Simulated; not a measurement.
The system is FeI2.

```
I Fe
1.0
     4.04000    0.00000    0.00000
    -2.02000    3.49874    0.00000
     0.00000    0.00000    6.75000
I Fe
2 1
Direct
  0.66667 0.33333 0.75000
  0.33333 0.66667 0.25000
  0.00000 0.00000 0.00000
```

```yaml
Program: an electronic-structure code
Task: relaxation of cell and atoms
Functional: BLYP
Potentials_or_basis: built-in PAW
Cutoff: "420 eV (not typed: the program's choice for these potentials)"
k_mesh: 8 × 8 × 4
Occupations: fermi-dirac, width 0.05 eV
Spin: collinear spin, ferromagnetic start
Starting_moments: "[0.0, 0.0, 3.0] μB"
```

At the start: volume 31.80 Å³/atom.

Problem. Where does the relaxation end?

Solution. It ends after 22 steps and the volume is 48.72 Å³/atom (+53.2 %); space group P-3m1 (No. 164, to 0.05 Å); moment 4.00 μB per cell.

Step by step:
```
step  energy change (eV)  largest force (eV/Å)  volume (Å³)
   1              0.0000                0.3720        95.41
   2             -0.0909                0.3586       105.22
   3             -0.1253                0.0966       107.12
   4             -0.1406                0.0406       113.50
   5             -0.1421                0.0068       113.36
   6             -0.1540                0.0080       113.36
   7             -0.1626                0.0004       118.03
   8             -0.1676                0.0001       122.96
   9             -0.1677                0.0014       124.88
  10             -0.1676                0.0005       125.12
  11             -0.1730                0.0002       125.12
  12             -0.1755                0.0020       128.47
  13             -0.1774                0.0247       133.46
  14             -0.1775                0.0066       135.31
  15             -0.1773                0.0005       136.05
  16             -0.1807                0.0009       136.05
  17             -0.1815                0.0002       138.45
  18             -0.1821                0.0090       142.13
  19             -0.1815                0.0168       147.08
  20             -0.1820                0.0073       145.72
  21             -0.1819                0.0001       146.16
  22             -0.1842                0.0001       146.16
```

Final structure:
```xyz
3
Lattice="4.1706 0.0000 0.0000 -2.0853 3.6119 0.0000 0.0000 0.0000 9.7027" Properties=species:S:1:pos:R:3 pbc="T T T"
I     2.0853    1.2040    8.0812
I     0.0000    2.4079    1.6214
Fe    0.0000    0.0000    0.0000
```

Caveat: the volume moved by over 15 %; the plane-wave basis is chosen anew once the cell has moved, so the energies of steps on either side of that aren't comparable; this functional lacks dispersion, which binds the layers, so the pressure and a relaxed spacing across them are unreliable, and here the layers came unbound; the volume moved by +53 % from the deposited cell, more than functionals usually miss; the PAW data sets come from PBE, with cores solved anew for the run's functional, which leaves a small shift of forces and pressure.

The BLYP cell relaxation behind this (3 atoms in its input) needed 3.7 min on 2 threads of Arm Neoverse V2, with a peak memory of 0.61 GiB. Launch command: `dft run input.yaml --threads 2 --pin off --max-ram 5632MiB --backend cpu --events-out ev --progress --plain --runs-dir out`. The host was shared with other jobs. The program was a development build.
